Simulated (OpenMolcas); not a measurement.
**BrCl (bromine chloride) at HF/3-21G**

We compute the energy of BrCl (bromine chloride). 

The calculation is run with OpenMolcas 26.06.

8 further runs of the same task are left out: 8 set aside as unsound or not needed.

**Experimental background.**

NIST CCCBDB quotes, for the gas: dipole moment 0.52 D.

How close the calculation comes is told below.

## (1) The molecule

The species is BrCl (2 atoms), meant as a singlet with charge 0. SMILES: `ClBr`. Geometry: the measured bond length.

Bond lengths: Cl1–Br2 2.136 Å.

## (2) A single-point energy at HF/3-21G

Contents of job.input:

```
* BrCl Hartree-Fock

&GATEWAY
 BasLib=$CurrDir
 Coord
 2
 angstrom
 Cl       0.000000       0.000000       0.000000
 Br       0.000000       0.000000       2.136065
 Basis=3-21G
 Group=NoSym

&SEWARD

&SCF
 Thresholds=1e-11 1e-08 1e-08 1e-07
 PrOrbitals=1 1
```

The basis set 3-21G is read from a file made from the Basis Set Exchange's data (not shown).

Command:

```console
export MOLCAS_MEM=1860
pymolcas job.input > job.log
```

The log of the run:

```text
--- Start Module: gateway ---

                                              &GATEWAY

                       available to each process: 1.9 GB of memory, 1 thread

 Basis Set     1 Label: CL.3-21G
 Basis set is read from library:.
 basistype.tbl is not found

 Basis Set     2 Label: BR.3-21G
 Basis set is read from library:.
 basistype.tbl is not found

++    Symmetry information:
      ---------------------

                    Character Table for C1

                             E
                    a        1  x, y, xy, Rz, z, xz, Ry, yz, Rx, I
--

++    Basis set information:
      ----------------------

      Basis set label: CL.3-21G.........

      Electronic valence basis set:
      ------------------
      Associated Effective Charge  17.000000 au
      Associated Actual Charge     17.000000 au
      Nuclear Model: Point charge

      Shell  nPrim  nBasis  Cartesian Spherical Contaminant
         s       9       4        X
         p       6       3        X

      Basis set label: BR.3-21G.........

      Electronic valence basis set:
      ------------------
      Associated Effective Charge  35.000000 au
      Associated Actual Charge     35.000000 au
      Nuclear Model: Point charge

      Shell  nPrim  nBasis  Cartesian Spherical Contaminant
         s      12       5        X
         p       9       4        X
         d       3       1                 X
--

++    Molecular structure info:
      -------------------------

                    ************************************************
                    **** Cartesian Coordinates / bohr, angstrom ****
                    ************************************************

     Center  Label                x              y              z                     x              y              z
        1      CL1              0.000000       0.000000       0.000000              0.000000       0.000000       0.000000
        2      BR2              0.000000       0.000000       4.036578              0.000000       0.000000       2.136065
--

            Nuclear Potential Energy            147.40208761 au

--- Stop Module: gateway /rc=_RC_ALL_IS_WELL_ ---

--- Start Module: seward ---

                                              &SEWARD

                       available to each process: 1.9 GB of memory, 1 thread

               SEWARD will generate:
                  Multipole Moment integrals up to order  2
                  Kinetic Energy integrals
                  Nuclear Attraction integrals (point charge)
                  One-Electron Hamiltonian integrals
                  Velocity integrals
                  Orbital angular momentum around (  0.0000   0.0000   2.7972 )
                  Velocity quadrupole around (  0.0000   0.0000   2.7972 )
                  Two-Electron Repulsion integrals

                   Integrals are discarded if absolute value <: 1.00E-14
                   Integral cutoff threshold is set to       <: 1.00E-16

            Nuclear Potential Energy            147.40208761 au

      Basis set specifications :
      Symmetry species         a
      Basis functions           35

--- Stop Module: seward /rc=_RC_ALL_IS_WELL_ ---

--- Start Module: scf ---

                                                &SCF

                       available to each process: 1.9 GB of memory, 1 thread

++    Input section:
      --------------

      Header of the integral files:

      Cartesian coordinates in angstrom:
      -----------------------------------------------------
      No.  Label        X            Y            Z
      -----------------------------------------------------
       1   CL1        0.00000000   0.00000000   0.00000000
       2   BR2        0.00000000   0.00000000   2.13606500
      -----------------------------------------------------
      Nuclear repulsion energy =  147.40208761
--

++    Orbital specifications:
      -----------------------

      Symmetry species               1
                                     a
      Frozen orbitals                0
      Occupied orbitals             26
      Secondary orbitals             9
      Deleted orbitals               0
      Total number of orbitals      35
      Number of basis functions     35
--

      Molecular charge                           0.000

++    Optimization specifications:
      ----------------------------

      SCF Algorithm: Conventional
      Minimized density differences are used
      Number of density matrices in core                 5
      Maximum number of NDDO SCF iterations            400
      Maximum number of HF SCF iterations              400
      Threshold for SCF energy change             1.00E-11
      Threshold for density matrix                1.00E-08
      Threshold for Fock matrix                   1.00E-08
      Threshold for linear dependence             1.00E-09
      Threshold at which DIIS is turned on        1.50E-01
      Maximum depth in the DIIS procedure                5
      Maximum depth in the BFGS Hessian update          30
      Threshold at which QNR/C2DIIS is turned on  7.50E-02
      Threshold for Norm(delta) (QNR/C2DIIS)      1.00E-07
      All orbitals punched on: SCFORB
--

      Input vectors read from INPORB
      Orbital file label: *Guess orbitals

++ Convergence information
                                   SCF        iterations: Energy and convergence statistics

Iter     Tot. SCF        One-elec.       Two-elec.     Energy      Max Dij or  Max Fij      DNorm      TNorm      AccCon     Time
         Energy          Energy          Energy        Change      Delta Norm                                                in Sec.

 The total and one-electron energies are shifted by a value of      3000. a.u.

   1   -17.244625641 -1496.117168825  1331.470455573   0.00E+00    1.11E-01*   3.78E-01*    1.18E+01   3.22E+02   None         0.
   2   -17.301423825 -1495.442667679  1330.739156243  -5.68E-02*   2.13E-02*   1.07E-02*    8.45E-01   3.22E+02   EDIIS        0.
   3   -17.302264769 -1495.474541752  1330.770189372  -8.41E-04*   2.54E-03*   2.64E-03*    6.14E-02   3.22E+02   c2DIIS       0.
   4   -17.302309770 -1495.468160408  1330.763763026  -4.50E-05*   5.46E-04*   2.60E-04*    8.25E-03   3.22E+02   QNRc2DIIS    0.
   5   -17.302310494 -1495.468879174  1330.764481069  -7.23E-07*   2.48E-04*   1.32E-04*    2.57E-03   3.22E+02   QNRc2DIIS    0.
   6   -17.302310597 -1495.469796787  1330.765398578  -1.04E-07*   3.48E-05*   1.38E-05*    4.01E-04   3.22E+02   QNRc2DIIS    0.
   7   -17.302310599 -1495.469525274  1330.765127063  -2.12E-09*   1.33E-05*   3.31E-06*    9.46E-05   3.22E+02   QNRc2DIIS    0.
   8   -17.302310600 -1495.469624168  1330.765225957  -2.21E-10*   6.47E-07*   3.35E-07*    2.21E-05   3.22E+02   QNRc2DIIS    0.
   9   -17.302310600 -1495.469600524  1330.765202313   2.27E-12*   7.10E-08    3.71E-08*    3.36E-03   3.22E+02   QNRc2DIIS    0.
  10   -17.302310600 -1495.469601162  1330.765202951  -1.82E-12    7.60E-09    4.25E-09     3.65E-04   3.22E+02   QNRc2DIIS    0.

       Convergence after  10 Iterations
--

 *****************************************************************************************************************************
 *                                             SCF/KS-DFT Program, Final results                                             *
 *                                                       Final Results                                                       *
 *****************************************************************************************************************************

::    Total SCF energy                              -3017.3023105996
      One-electron energy                           -4495.4696011623
      Two-electron energy                            1330.7652029513
      Nuclear repulsion energy                        147.4020876114
      Kinetic energy (interpolated)                  3025.3498536596
      Virial theorem                                    0.9973399628
      Total spin, S(S+1)                                0.0000000000
      Total spin, S                                     0.0000000000
      Max non-diagonal density matrix element           0.0000000077
      Max non-diagonal Fock matrix element              0.0000000009

      All orbitals with orbital energies smaller than  E(LUMO)+0.5 are printed

++    Molecular orbitals:
      -------------------

      Title: SCF orbitals

      Molecular orbitals for symmetry species 1: a

          Orbital            1         2         3         4         5         6         7         8         9        10
          Energy         -486.8407 -104.1485  -64.8489  -58.0376  -58.0349  -58.0349  -10.5447   -9.8432   -8.0087   -8.0027
          Occ. No.          2.0000    2.0000    2.0000    2.0000    2.0000    2.0000    2.0000    2.0000    2.0000    2.0000

          Orbital           11        12        13        14        15        16        17        18        19        20
          Energy           -8.0027   -7.4282   -7.4118   -7.4118   -3.1580   -3.1514   -3.1514   -3.1331   -3.1331   -1.1810
          Occ. No.          2.0000    2.0000    2.0000    2.0000    2.0000    2.0000    2.0000    2.0000    2.0000    2.0000

          Orbital           21        22        23        24        25        26        27
          Energy           -0.9758   -0.5482   -0.5435   -0.5435   -0.4256   -0.4256    0.0105
          Occ. No.          2.0000    2.0000    2.0000    2.0000    2.0000    2.0000    0.0000

--

++    Molecular charges:
      ------------------

      Mulliken charges per centre and basis function type
      ---------------------------------------------------

                CL1     BR2
      1s       5.9959  7.9981
      2px      3.9998  6.0003
      2pz      3.1432  4.8647
      2py      3.9998  6.0003
      3d2+     0.0000  2.0000
      3d1+     0.0000  1.9999
      3d0      0.0000  1.9981
      3d1-     0.0000  1.9999
      3d2-     0.0000  2.0000
      Total   17.1387 34.8613

      N-E     -0.1387  0.1387

      Total electronic charge=   52.000000

      Total            charge=   -0.000000
--

++    Molecular properties:
      ---------------------

      Charge (e):
                      =   -0.0000
      Dipole Moment (debye):
      Origin of the operator (angstrom)=    0.0000    0.0000    1.4802
                   X= -2.5729E-15               Y= -3.6731E-16               Z=  1.1398E+00           Total=  1.1398E+00
      Quadrupole Moment (debye*angstrom):
      Origin of the operator (angstrom)=    0.0000    0.0000    1.4802
                  XX= -3.1521E+01              XY= -6.9785E-15              XZ= -2.6426E-15              YY= -3.1521E+01
                  YZ= -1.2599E-15              ZZ= -3.0410E+01
      In traceless form (debye*angstrom)
                  XX= -5.5562E-01              XY= -1.0468E-14              XZ= -3.9638E-15              YY= -5.5562E-01
                  YZ= -1.8898E-15              ZZ=  1.1112E+00
--

--- Stop Module: scf /rc=_RC_ALL_IS_WELL_ ---

.##################.
.# Happy landing! #.
.##################.

    Timing: Wall=1.17 User=0.90 System=0.26
```

It took 1.4 s on 1 thread of Arm Neoverse V2, shared host; peak memory 0.37 GiB.

## (3) Outcome

Level: HF/3-21G.

| quantity | value |
| --- | --- |
| total energy | -3017.30231 Eh |
| dipole moment | 1.14 D |
| HOMO energy | -11.58 eV |
| LUMO energy | 0.29 eV |
| HOMO–LUMO gap | 11.87 eV |

In words: The measured dipole moment is 0.52 D (NIST CCCBDB); the computed value is 0.62 D (119 %) too high.
